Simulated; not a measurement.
# HgSb: a trial structure relaxed, part 2 of 4

Aim: relax a trial structure of HgSb and see where it ends.

DFT PBE, scalar-relativistic, plane waves, PAW.

### Step 3. A loose first relaxation

File input.yaml:

```yaml
crystal:
  lattice:
    - [4.26747147, 0.0, 0.0]
    - [0.0, 4.26747147, 0.0]
    - [0.0, 0.0, 18.0]
  atoms:
    - { symbol: Hg, position: [0.0, 0.0, 0.5] }
    - { symbol: Hg, position: [0.5, 0.5, 0.5] }
    - { symbol: Sb, position: [0.0, 0.5, 0.40121355] }
    - { symbol: Sb, position: [0.5, 0.0, 0.59878645] }
  periodic: [true, true, false]
basis:
  ecutwfc: 420
kpoints:
  mp_grid: { grid: [4, 4, 1] }
hamiltonian:
  xc: pbe
scf:
  occupations: { method: gaussian, width: 0.1 }
  lower_state_search: "off"
output:
  forces: true
  stress: true
  eigenvalues: true
relax:
  adjacent_minimum: "off"
  f_tol: 0.04
  max_steps: 70
  cell: { stress_2d_tol: 0.16 }
```

On the command line:

```sh
$ dft run input.yaml --threads 1 --pin off --max-ram 2048MiB --backend cpu --events-out ev --progress --plain --runs-dir out
```

The log of the run:

```text
Warning: crystal.periodic: the lattice vector that does not repeat stood 0.000° off the slab's normal, 18.000 Å along it as the deck builds it. The run solves the slab on a vector along the normal, 30.913 Å long, with every atom where it was (on the deck's vector they left 14.44 Å outside them, and the widest stretch free of ions among them is 1.78 Å). A fractional position that the run reports is one of the run's cell, which starts as this one, and not of the deck's: it goes into a deck with that cell's vectors. The slab on that cell runs as it stands in a deck that lists each atom with its symbol and moment, types crystal.periodic and leaves out crystal.checkpoint, crystal.saddle_side, crystal.structure_sha256, crystal.space_group, crystal.setting, crystal.reduce_to_primitive, crystal.supercell, crystal.defects and each atom's wyckoff. Where those keys changed the vectors of the plane, lay the indices of each lattice_plane and lattice_line anew on these rows. Along the normal they count this vector already. An outside_sphere can name other atoms there (type this run's as sites). In the order of the run's atom list the slab is: crystal.lattice: [[4.26747147, 0.0, 0.0], [0.0, 4.26747147, 0.0], [0.0, 0.0, 30.9126244]]; position: [0.0, 0.0, 0.2911431874415684]; position: [0.5, 0.5, 0.2911431874415684]; position: [0.0, 0.5, 0.23362118358349415]; position: [0.5, 0.0, 0.3486651912996427];
Warning: RAYON_NUM_THREADS=1 ignored (pool sized by the plan → 1); use --threads N
crystal.periodic: the lattice vector that does not repeat stood 0.000° off the slab's normal, 18.000 Å along it as the deck builds it. The run solves the slab on a vector along the normal, 30.913 Å long, with every atom where it was (on the deck's vector they left 14.44 Å outside them, and the widest stretch free of ions among them is 1.78 Å). A fractional position that the run reports is one of the run's cell, which starts as this one, and not of the deck's: it goes into a deck with that cell's vectors. The slab on that cell runs as it stands in a deck that lists each atom with its symbol and moment, types crystal.periodic and leaves out crystal.checkpoint, crystal.saddle_side, crystal.structure_sha256, crystal.space_group, crystal.setting, crystal.reduce_to_primitive, crystal.supercell, crystal.defects and each atom's wyckoff. Where those keys changed the vectors of the plane, lay the indices of each lattice_plane and lattice_line anew on these rows. Along the normal they count this vector already. An outside_sphere can name other atoms there (type this run's as sites). In the order of the run's atom list the slab is: crystal.lattice: [[4.26747147, 0.0, 0.0], [0.0, 4.26747147, 0.0], [0.0, 0.0, 30.9126244]]; position: [0.0, 0.0, 0.2911431874415684]; position: [0.5, 0.5, 0.2911431874415684]; position: [0.0, 0.5, 0.23362118358349415]; position: [0.5, 0.0, 0.3486651912996427];
Engine: dft, x86_64-unknown-linux-gnu
Pseudopotentials: kind: paw
Pseudopotential: Hg, paw, valence charge 20, recommended cutoff 420 eV (normal), Hg.paw
Pseudopotential: Sb, paw, valence charge 15, recommended cutoff 420 eV (normal), Sb.paw
Functional definition: PBE
  parameter kappa = 0.804
  parameter beta = 0.06672455060314922
  exchange = pbe_x(kappa = kappa, mu = beta*pi^2/3)
  correlation = pbe_c(beta = beta)
Crystal: 4 atoms, lattice volume = 562.959 Å³
Basis set: ecut = 420 eV, 10927 PW (Γ), exchange–correlation on 60×60×432 points (8 copies of the dense FFT grid, shifted against one another)
Bands: 42, of which v1, the nominal top of the filled ones, is band 35 counted from 1 (34 counted from 0)
Symmetry: 16 space group operations
Space group: P4/nmm (ITA 129), of the structure as read, at distance tolerance 8.3e-5 Å
k-points: 6 of 16
Non-local potential: Hg, projectors of the file, l = 0: 3, l = 1: 2, l = 2: 2, l = 3: 1
Non-local potential: Sb, projectors of the file, l = 0: 2, l = 1: 2, l = 2: 2, l = 3: 2
PAW form: soft (Blöchl's): semilocal exchange-correlation on the pseudo side does not see the compensation charge
PAW one-centre angular grid: Hg, 590 points (default); XC on 64 Gauss nodes
PAW one-centre angular grid: Sb, 590 points (default); XC on 64 Gauss nodes
Initial density: superposition of atomic densities (neutral atoms: chi_scale 0, normalization atom), corrected by the library's trained network
Initial wavefunctions: pseudopotential atomic-orbital guess
Functional: x = pbe(κ = 0.804, μ = 0.2195149727645171), c = pbe(β = 0.06672455060314922)
SCF iter   1: F=—  HF=-40593.612063 eV  |F-HF|=—  |Δ(HF+E_count)|=         —  Δρ=1.39e-3  dr2=1.85e-2  ethr=1.77e-3  ⟨swp⟩=18.8  Hψ=1858  notcnv=0  defer=5
preconditioner: auto → LDOS  [metal: Δε(μ)=0.072 eV  Ē_g=9.990 eV  σ=0.100 eV  W_gap=0.38  n_scr=70 (ndim 8)  ℏωp=9.1 eV  f_vac=0.768  D(μ)=7.57/eV (n_scr^D=34)  β→1.0]
SCF iter   2: F=—  HF=-40593.610839 eV  |F-HF|=—  |Δ(HF+E_count)|=   1.22e-3  Δρ=6.34e-4  dr2=2.17e-3  ethr=2.64e-5  ⟨swp⟩=3.5  Hψ=613  notcnv=0  defer=15
SCF iter   3: F=—  HF=-40593.610940 eV  |F-HF|=—  |Δ(HF+E_count)|=   1.01e-4  Δρ=2.17e-4  dr2=4.20e-4  ethr=3.10e-6  ⟨swp⟩=3.5  Hψ=590  notcnv=0  defer=15
SCF iter   4: F=—  HF=-40593.610951 eV  |F-HF|=—  |Δ(HF+E_count)|=   1.13e-5  Δρ=7.71e-5  dr2=7.90e-5  ethr=6.00e-7  ⟨swp⟩=2.5  Hψ=420  notcnv=0  defer=15
SCF iter   5: F=—  HF=-40593.610947 eV  |F-HF|=—  |Δ(HF+E_count)|=   4.55e-6  Δρ=4.08e-5  dr2=2.86e-5  ethr=1.13e-7  ⟨swp⟩=3.0  Hψ=490  notcnv=0  defer=15
SCF iter   6: F=—  HF=-40593.610943 eV  |F-HF|=—  |Δ(HF+E_count)|=   3.71e-6  Δρ=1.68e-5  dr2=4.45e-6  ethr=4.09e-8  ⟨swp⟩=3.0  Hψ=449  notcnv=0  defer=15
SCF iter   7: F=—  HF=-40593.610943 eV  |F-HF|=—  |Δ(HF+E_count)|=   6.98e-8  Δρ=6.65e-6  dr2=9.61e-7  ethr=6.36e-9  ⟨swp⟩=3.7  Hψ=523  notcnv=0  defer=15
SCF iter   8: F=-40593.610943 eV  HF=-40593.610943 eV  |F-HF|=5.95e-8  |Δ(HF+E_count)|=   2.26e-7  Δρ=2.63e-6  dr2=7.50e-8  ethr=1.43e-10  ⟨swp⟩=29.0  Hψ=1998  notcnv=0
SCF 1 converged in 8 iterations: F = -40593.610943 eV  dr2 = 7.50e-8
relax step   1: F+E_penalty+E_count = -40593.61094333 eV  Δ(F+E_penalty+E_count) = +0.000e0 eV  max|allowed force component| = 2.208e0 eV/Å  Δτ_max = 0.0000 Å  P = +5.465 N/m  Ω = 562.959 Å³  fix = [c, alpha, beta]  reactions: c +0.000 N/m  (8 SCF iters, dr2 threshold 1.00e-7 eV, accepted)
Crystal: 4 atoms, lattice volume = 572.003 Å³
Basis set: ecut = 420 eV, 11143 PW (Γ), exchange–correlation on 60×60×432 points (8 copies of the dense FFT grid, shifted against one another)
Initial density: handed on by an earlier stage of this run
Initial wavefunctions: those handed on with the density
iter 1 solved again at ethr=8.82e-5 eV; its pass at ethr=3.10e-3 eV (dr2=6.18e-2 eV) is discarded
SCF iter   1: F=—  HF=-40594.235249 eV  |F-HF|=—  |Δ(HF+E_count)|=         —  Δρ=3.49e-3  dr2=6.21e-2  ethr=8.82e-5  ⟨swp⟩=3.0  Hψ=1701  notcnv=0
preconditioner: auto → LDOS  [insulator: Δε(μ)=0.236 eV  Ē_g=9.461 eV  σ=0.100 eV  W_gap=0.73  n_scr=70 (ndim 8)  ℏωp=9.1 eV  f_vac=0.757  D(μ)=4.58/eV (n_scr^D=10)  ε∞_Penn≈1.9  β→1.0]
SCF iter   2: F=—  HF=-40594.225944 eV  |F-HF|=—  |Δ(HF+E_count)|=   9.30e-3  Δρ=1.03e-3  dr2=5.41e-3  ethr=8.82e-5  ⟨swp⟩=2.5  Hψ=426  notcnv=0
SCF iter   3: F=—  HF=-40594.226483 eV  |F-HF|=—  |Δ(HF+E_count)|=   5.39e-4  Δρ=5.06e-4  dr2=1.56e-3  ethr=7.73e-6  ⟨swp⟩=3.0  Hψ=451  notcnv=0
SCF iter   4: F=—  HF=-40594.226262 eV  |F-HF|=—  |Δ(HF+E_count)|=   2.21e-4  Δρ=1.29e-4  dr2=2.27e-4  ethr=2.23e-6  ⟨swp⟩=4.0  Hψ=617  notcnv=0  defer=1
SCF iter   5: F=—  HF=-40594.226258 eV  |F-HF|=—  |Δ(HF+E_count)|=   3.86e-6  Δρ=6.53e-5  dr2=2.96e-5  ethr=3.25e-7  ⟨swp⟩=3.2  Hψ=462  notcnv=0  defer=2
SCF iter   6: F=—  HF=-40594.226249 eV  |F-HF|=—  |Δ(HF+E_count)|=   9.34e-6  Δρ=1.98e-5  dr2=2.33e-6  ethr=4.23e-8  ⟨swp⟩=3.0  Hψ=511  notcnv=0  defer=2
SCF iter   7: F=-40594.226250 eV  HF=-40594.226250 eV  |F-HF|=2.18e-7  |Δ(HF+E_count)|=   1.13e-6  Δρ=4.11e-6  dr2=1.02e-7  ethr=5.71e-10  ⟨swp⟩=16.0  Hψ=1557  notcnv=0
SCF 2 converged in 7 iterations: F = -40594.226250 eV  dr2 = 1.02e-7
relax step   2: F+E_penalty+E_count = -40594.22625007 eV  Δ(F+E_penalty+E_count) = -6.153e-1 eV  max|allowed force component| = 8.227e-1 eV/Å  Δτ_max = 0.1951 Å  P = +0.333 N/m  Ω = 572.003 Å³  energy of the carried Pulay correction = -4.984e-4 eV  fix = [c, alpha, beta]  reactions: c +0.000 N/m  (7 SCF iters, dr2 threshold 4.00e-7 eV, accepted)
Crystal: 4 atoms, lattice volume = 550.745 Å³
Basis set: ecut = 420 eV, 10611 PW (Γ), exchange–correlation on 60×60×432 points (8 copies of the dense FFT grid, shifted against one another)
iter 1 solved again at ethr=7.81e-5 eV; its pass at ethr=3.10e-3 eV (dr2=5.47e-2 eV) is discarded
SCF iter   1: F=—  HF=-40594.362279 eV  |F-HF|=—  |Δ(HF+E_count)|=         —  Δρ=2.96e-3  dr2=5.61e-2  ethr=7.81e-5  ⟨swp⟩=3.0  Hψ=1636  notcnv=0
preconditioner: auto → LDOS  [insulator: Δε(μ)=0.454 eV  Ē_g=9.196 eV  σ=0.100 eV  W_gap=0.51  n_scr=70 (ndim 8)  ℏωp=9.2 eV  f_vac=0.742  D(μ)=2.95/eV (n_scr^D=8)  ε∞_Penn≈2.0  β→1.0]
SCF iter   2: F=—  HF=-40594.357803 eV  |F-HF|=—  |Δ(HF+E_count)|=   4.48e-3  Δρ=1.68e-3  dr2=2.14e-2  ethr=7.81e-5  ⟨swp⟩=2.8  Hψ=485  notcnv=0
SCF iter   3: F=—  HF=-40594.353225 eV  |F-HF|=—  |Δ(HF+E_count)|=   4.58e-3  Δρ=4.43e-4  dr2=1.61e-3  ethr=3.06e-5  ⟨swp⟩=3.0  Hψ=527  notcnv=0  defer=7
SCF iter   4: F=—  HF=-40594.352971 eV  |F-HF|=—  |Δ(HF+E_count)|=   2.54e-4  Δρ=1.04e-4  dr2=9.02e-5  ethr=2.30e-6  ⟨swp⟩=3.0  Hψ=488  notcnv=0  defer=7
SCF iter   5: F=—  HF=-40594.353026 eV  |F-HF|=—  |Δ(HF+E_count)|=   5.52e-5  Δρ=4.60e-5  dr2=1.50e-5  ethr=1.29e-7  ⟨swp⟩=3.5  Hψ=538  notcnv=0  defer=7
SCF iter   6: F=—  HF=-40594.353027 eV  |F-HF|=—  |Δ(HF+E_count)|=   5.47e-7  Δρ=9.88e-6  dr2=5.86e-7  ethr=2.14e-8  ⟨swp⟩=3.0  Hψ=443  notcnv=0  defer=7
SCF iter   7: F=-40594.353028 eV  HF=-40594.353027 eV  |F-HF|=8.54e-8  |Δ(HF+E_count)|=   8.85e-7  Δρ=2.44e-6  dr2=5.69e-8  ethr=5.71e-10  ⟨swp⟩=17.2  Hψ=1508  notcnv=0
the search or the solves at the SCF's close seem to have found levels that the self-consistency loop had missed (the run counts 1). By its estimate they hold under 1e-12 electrons; where the run keeps them, the occupations were computed again with them
SCF 3 converged in 7 iterations: F = -40594.353028 eV  dr2 = 5.69e-8
relax step   3: F+E_penalty+E_count = -40594.35302757 eV  Δ(F+E_penalty+E_count) = -1.268e-1 eV  max|allowed force component| = 2.490e-1 eV/Å  Δτ_max = 0.1944 Å  P = -0.641 N/m  Ω = 550.745 Å³  energy of the carried Pulay correction = +6.861e-4 eV  fix = [c, alpha, beta]  reactions: c +0.000 N/m  (7 SCF iters, dr2 threshold 4.00e-7 eV, accepted)
Crystal: 4 atoms, lattice volume = 551.187 Å³
Basis set: ecut = 420 eV, 10627 PW (Γ), exchange–correlation on 60×60×432 points (8 copies of the dense FFT grid, shifted against one another)
iter 1 solved again at ethr=2.71e-6 eV; its pass at ethr=3.10e-3 eV (dr2=1.89e-3 eV) is discarded
SCF iter   1: F=—  HF=-40594.363009 eV  |F-HF|=—  |Δ(HF+E_count)|=         —  Δρ=4.94e-4  dr2=1.78e-3  ethr=2.71e-6  ⟨swp⟩=3.2  Hψ=1253  notcnv=0
preconditioner: auto → LDOS  [insulator: Δε(μ)=0.411 eV  Ē_g=9.203 eV  σ=0.100 eV  W_gap=0.50  n_scr=70 (ndim 8)  ℏωp=9.2 eV  f_vac=0.745  D(μ)=2.84/eV (n_scr^D=8)  ε∞_Penn≈2.0  β→1.0]
SCF iter   2: F=—  HF=-40594.362727 eV  |F-HF|=—  |Δ(HF+E_count)|=   2.82e-4  Δρ=2.32e-4  dr2=4.35e-4  ethr=2.54e-6  ⟨swp⟩=2.5  Hψ=426  notcnv=0
SCF iter   3: F=—  HF=-40594.362693 eV  |F-HF|=—  |Δ(HF+E_count)|=   3.38e-5  Δρ=7.79e-5  dr2=5.12e-5  ethr=6.22e-7  ⟨swp⟩=3.2  Hψ=529  notcnv=0
SCF iter   4: F=—  HF=-40594.362705 eV  |F-HF|=—  |Δ(HF+E_count)|=   1.16e-5  Δρ=1.63e-5  dr2=2.43e-6  ethr=7.31e-8  ⟨swp⟩=3.2  Hψ=461  notcnv=0
SCF iter   5: F=—  HF=-40594.362706 eV  |F-HF|=—  |Δ(HF+E_count)|=   1.04e-6  Δρ=7.96e-6  dr2=4.60e-7  ethr=5.71e-10  ⟨swp⟩=14.3  Hψ=1430  notcnv=0
SCF iter   6: F=-40594.362706 eV  HF=-40594.362706 eV  |F-HF|=5.69e-8  |Δ(HF+E_count)|=   3.45e-8  Δρ=1.45e-6  dr2=1.50e-8  ethr=5.71e-10  ⟨swp⟩=7.8  Hψ=968  notcnv=0
SCF 4 converged in 6 iterations: F = -40594.362706 eV  dr2 = 1.50e-8
relax step   4: F+E_penalty+E_count = -40594.36270579 eV  Δ(F+E_penalty+E_count) = -9.678e-3 eV  max|allowed force component| = 5.341e-2 eV/Å  Δτ_max = 0.0329 Å  P = -0.359 N/m  Ω = 551.187 Å³  energy of the carried Pulay correction = +6.610e-4 eV  fix = [c, alpha, beta]  reactions: c +0.000 N/m  (6 SCF iters, dr2 threshold 4.00e-7 eV, accepted)
Crystal: 4 atoms, lattice volume = 548.317 Å³
Basis set: ecut = 420 eV, 10563 PW (Γ), exchange–correlation on 60×60×432 points (8 copies of the dense FFT grid, shifted against one another)
iter 1 solved again at ethr=4.62e-7 eV; its pass at ethr=3.10e-3 eV (dr2=3.24e-4 eV) is discarded
SCF iter   1: F=—  HF=-40594.364560 eV  |F-HF|=—  |Δ(HF+E_count)|=         —  Δρ=1.41e-4  dr2=2.86e-4  ethr=4.62e-7  ⟨swp⟩=4.0  Hψ=1450  notcnv=0
preconditioner: auto → LDOS  [insulator: Δε(μ)=0.411 eV  Ē_g=9.240 eV  σ=0.100 eV  W_gap=0.50  n_scr=70 (ndim 8)  ℏωp=9.2 eV  f_vac=0.745  D(μ)=2.83/eV (n_scr^D=8)  ε∞_Penn≈2.0  β→1.0]
SCF iter   2: F=—  HF=-40594.364487 eV  |F-HF|=—  |Δ(HF+E_count)|=   7.35e-5  Δρ=5.41e-5  dr2=1.81e-5  ethr=4.09e-7  ⟨swp⟩=2.5  Hψ=409  notcnv=0
SCF iter   3: F=—  HF=-40594.364523 eV  |F-HF|=—  |Δ(HF+E_count)|=   3.65e-5  Δρ=1.88e-5  dr2=2.69e-6  ethr=2.59e-8  ⟨swp⟩=3.2  Hψ=516  notcnv=0
SCF iter   4: F=-40594.364524 eV  HF=-40594.364523 eV  |F-HF|=8.11e-8  |Δ(HF+E_count)|=   5.79e-8  Δρ=3.45e-6  dr2=6.98e-8  ethr=2.55e-10  ⟨swp⟩=10.5  Hψ=1625  notcnv=0
SCF 5 converged in 4 iterations: F = -40594.364524 eV  dr2 = 6.98e-8
relax step   5: F+E_penalty+E_count = -40594.36452352 eV  Δ(F+E_penalty+E_count) = -1.818e-3 eV  max|allowed force component| = 1.685e-3 eV/Å  Δτ_max = 0.0040 Å  P = -0.139 N/m  Ω = 548.317 Å³  energy of the carried Pulay correction = +8.242e-4 eV  fix = [c, alpha, beta]  reactions: c +0.000 N/m  (4 SCF iters, dr2 threshold 1.78e-7 eV, accepted)
Initial wavefunctions: pseudopotential atomic-orbital guess (no wavefunctions were taken with the density)
iter 1 solved again at ethr=9.03e-7 eV; its pass at ethr=3.10e-3 eV (dr2=6.32e-4 eV) is discarded
SCF iter   1: F=—  HF=-40594.363716 eV  |F-HF|=—  |Δ(HF+E_count)|=         —  Δρ=2.40e-5  dr2=5.48e-7  ethr=9.03e-7  ⟨swp⟩=5.5  Hψ=2763  notcnv=0
eigensolver tolerance schedule: the retry pair's looser diagonalisation over-reported the residual by 1153.07 of it (diagonalisation noise at 0.51 of the residual, at the tolerance the schedule requests for it); recorded, not acted on — ethr = c·dr2/N_el stays at c = 1.0e-1
preconditioner: auto → LDOS  [insulator: Δε(μ)=0.410 eV  Ē_g=9.247 eV  σ=0.100 eV  W_gap=0.50  n_scr=70 (ndim 8)  ℏωp=9.2 eV  f_vac=0.745  D(μ)=2.83/eV (n_scr^D=8)  ε∞_Penn≈2.0  β→1.0]
SCF iter   2: F=—  HF=-40594.363754 eV  |F-HF|=—  |Δ(HF+E_count)|=   3.84e-5  Δρ=5.07e-6  dr2=8.73e-8  ethr=7.83e-10  ⟨swp⟩=5.0  Hψ=819  notcnv=0
SCF iter   3: F=—  HF=-40594.363754 eV  |F-HF|=—  |Δ(HF+E_count)|=   2.62e-8  Δρ=1.87e-6  dr2=1.76e-8  ethr=1.25e-10  ⟨swp⟩=3.0  Hψ=562  notcnv=0
SCF iter   4: F=—  HF=-40594.363754 eV  |F-HF|=—  |Δ(HF+E_count)|=   7.01e-9  Δρ=4.12e-7  dr2=1.33e-9  ethr=2.51e-11  ⟨swp⟩=3.5  Hψ=614  notcnv=0
SCF iter   5: F=—  HF=-40594.363754 eV  |F-HF|=—  |Δ(HF+E_count)|=   1.92e-9  Δρ=1.74e-7  dr2=3.14e-10  ethr=1.00e-12  ⟨swp⟩=15.7  Hψ=1441  notcnv=0
SCF iter   6: F=-40594.363754 eV  HF=-40594.363754 eV  |F-HF|=4.22e-10  |Δ(HF+E_count)|=  2.11e-10  Δρ=5.70e-8  dr2=2.08e-11  ethr=1.00e-12  ⟨swp⟩=6.8  Hψ=1000  notcnv=0
SCF 6 converged in 6 iterations: F = -40594.363754 eV  dr2 = 2.08e-11
relax step   6: F+E_penalty+E_count = -40594.36375426 eV  Δ(F+E_penalty+E_count) = +7.693e-4 eV  max|allowed force component| = 1.783e-3 eV/Å  Δτ_max = 0.0000 Å  P = -0.141 N/m  Ω = 548.317 Å³  fix = [c, alpha, beta]  reactions: c +0.000 N/m  stress off target by 1.41e-1 N/m on what of the cell is left free  SCF on the basis re-selected at this cell (its energy is not comparable with the rows above)  (6 SCF iters)
basis re-selected at this cell: Δ(F+E_penalty+E_count) = +7.693e-4 eV, ΔP = -0.002 N/m vs the last step (what re-selecting the basis moved, of the pressure what is left beyond the Pulay correction that the steps carried, after the strain that the cell walked since its last selection, with what the two solves' SCF thresholds leave and, on support functions, any second-order correction that the steps lacked; it is no measure of the basis error at this ecutwfc). This SCF's stress stands 1.41e-1 N/m from its target on what of the cell is left free (relax.cell.stress_2d_tol is 1.60e-1 N/m) and its largest allowed force component is 1.78e-3 eV/Å (relax.f_tol is 4.00e-2 eV/Å): within both
SCF converged after 6 iterations
Free energy (F): -40594.363754 eV
Harris-Foulkes:  -40594.363754 eV  (|F-HF|=4.22e-10)
Internal energy: -40594.349588 eV  (E = F + TS)
E sigma→0 (E₀):  -40594.356671 eV
Entropy (-TS):   -0.014166 eV (-3.542 meV/atom)
Fermi energy:    -4.865132 eV
--- Per-component energies (eV) ---
  E_band       = -2322.975489
  E_kinetic    = 1617.053797
  E_local      = -160385.961301  (includes V_loc(G=0)·N_el)
  E_nonlocal   = 865.789340
  E_hartree    = 79080.292735
  E_xc         = -716.092906
  E_vxc        = -714.799961  (∫ρ·V_xc dr)
  E_paw        = -29036.178781  (= ΣΔE_a)
  E_vpaw       = -1865.644104  (= ΣTr[D̂ρ^β])
  E_aug_tail   = 0.001854  (compensation charges beyond the density's cutoff)
  E_ewald      = 67980.745673
  E_smearing   = -0.014166  (= −TS)
  E_closure    = 0.000000  (closes the sum)
  Σ components = -40594.363754   (vs F -40594.363754, Δ=0.00e0)
--- Forces (eV/Å), atoms counted from 1 ---
  atom   1  Hg     0.00000000     0.00000000    -0.00000000
  atom   2  Hg     0.00000000     0.00000000     0.00000000
  atom   3  Sb     0.00000000     0.00000000    -0.00178254
  atom   4  Sb     0.00000000     0.00000000     0.00178254
  max |Σ_I F_I| component: 8.33e-17 eV/Å
--- 2D stress c σ (N/m, compression-positive) ---
       -0.140931       0.000000       0.000000
        0.000000      -0.140931       0.000000
        0.000000       0.000000       0.000000
  P = ½ c Tr σ = -0.1409 N/m
--- Band table (eV; the first three rows and the last of 6) ---
  k-point 0: bands = ["-119.7168", "-119.7138", "-68.1943", "-68.1943", "-68.1457", "-68.1457", "-68.1413", "-68.1329", "-33.4382", "-33.4375", "-33.4332", "-33.4331", "-33.4093", "-33.4093", "-33.4090", "-33.4090", "-33.3955", "-33.3953", "-15.0445", "-14.1356", "-12.9285", "-12.6169", "-12.3079", "-12.1427", "-12.1427", "-11.2128", "-11.2128", "-11.2070", "-10.7877", "-10.1356", "-9.3280", "-5.7275", "-5.0831", "-5.0831", "-3.3690", "-3.3690", "-3.3604", "-2.8622", "-0.8883 (-0.8888°)", "-0.1710", "-0.1710", "-0.1438"]
  k-point 1: bands = ["-119.7164", "-119.7143", "-68.1873", "-68.1872", "-68.1530", "-68.1528", "-68.1400", "-68.1341", "-33.4361", "-33.4357", "-33.4338", "-33.4337", "-33.4099", "-33.4097", "-33.4092", "-33.4090", "-33.3947", "-33.3946", "-14.6722", "-14.0258", "-12.6480", "-12.3499", "-12.1434", "-12.0248", "-12.0080", "-11.3571", "-11.3311", "-11.1079", "-11.0146", "-10.7562", "-9.3119", "-7.7733", "-5.4886", "-5.1858", "-4.4553", "-3.3103", "-3.1342", "-2.3436", "-0.6283 (-0.6283°)", "0.1760", "0.1784", "0.4254"]
  k-point 2: bands = ["-119.7153", "-119.7153", "-68.1703", "-68.1703", "-68.1700", "-68.1700", "-68.1371", "-68.1371", "-33.4343", "-33.4343", "-33.4340", "-33.4340", "-33.4104", "-33.4104", "-33.4091", "-33.4091", "-33.3938", "-33.3938", "-14.0804", "-14.0804", "-11.8666", "-11.8666", "-11.8198", "-11.8198", "-11.6644", "-11.6644", "-11.6347", "-11.6347", "-11.2665", "-11.2665", "-9.4390", "-9.4390", "-5.8484", "-5.8484", "-3.5435", "-3.5435", "-2.8754", "-2.8754", "-0.0097", "-0.0097", "1.2009", "1.2009"]
  k-point 5: bands = ["-119.7153", "-119.7153", "-68.1987", "-68.1987", "-68.1418", "-68.1418", "-68.1370", "-68.1370", "-33.4355", "-33.4355", "-33.4299", "-33.4299", "-33.4109", "-33.4109", "-33.4098", "-33.4098", "-33.3925", "-33.3925", "-13.8241", "-13.8241", "-12.7016", "-12.7016", "-11.5049", "-11.5049", "-11.4878", "-11.4878", "-11.2012", "-11.2012", "-11.0817", "-11.0817", "-7.8871", "-7.8871", "-6.5866", "-6.5866", "-6.4800", "-6.4800", "-3.0085", "-3.0085", "-1.5436", "-1.5436", "0.9483", "0.9483"]
  ° read free of the cell's end (the report's vacuum.weakly_bound_levels)
--- Relaxed structure (5 steps of the walk, 5 accepted, 1 SCFs on fresh bases) ---
  F+E_penalty+E_count = -40594.36375426 eV   max|allowed force component| = 1.783e-3 eV/Å   (the final SCF, on the basis selected at the relaxed cell)
  cell:  # Å, volume = 548.3168 Å³
    - [4.211607081658479, 6.9676037153647785e-34, 0.0]
    - [6.9676037153647785e-34, 4.211607081658479, 0.0]
    - [0.0, 0.0, 30.9126244]
  atoms:
    - { symbol: Hg, position: [-8.109381382275097e-36, 3.5698907171971897e-36, 0.2911431874415684] }
    - { symbol: Hg, position: [0.5, 0.5, 0.2911431874415684] }
    - { symbol: Sb, position: [2.591476224335737e-35, 0.5, 0.22221400469691724] }
    - { symbol: Sb, position: [0.5, -2.2477089700871228e-36, 0.36007237018621946] }
```

Wall time 70 s (1 thread of Intel Xeon at 2.60GHz (Ice Lake), shared host); peak memory 0.73 GiB.

The steps of the relaxation:

| step | energy from step 1 (eV/cell) | largest force component (eV/Å) | area (Å²) |
| --- | --- | --- | --- |
| 1 | 0.0000 | 2.2076 | 18.211 |
| 2 | -0.6153 | 0.8227 | 18.504 |
| 3 | -0.7421 | 0.2490 | 17.816 |
| 4 | -0.7518 | 0.0534 | 17.830 |
| 5 | -0.7536 | 0.0017 | 17.738 |
| 6 | -0.7528 | 0.0018 | 17.738 |

Step 1 is the start. The plane-wave basis is chosen anew at step 6, where the geometry repeats and the energy can jump. The program itself set the box along c to 30.9 Å, to cut off the images.

|  | before | after |
| --- | --- | --- |
| a (Å) | 4.267 | 4.212 |
| b (Å) | 4.267 | 4.212 |
| γ (°) | 90.0 | 90.0 |
| area (Å²/atom) | 4.55 | 4.43 |
| thickness between outermost nuclei (Å) | 3.56 | 4.26 |
| shortest distance (Å) | 2.778 | 2.978 |
| layer group | p4/nmm (No. 64) | p4/nmm (No. 64) |

[end of part 2 of 4]
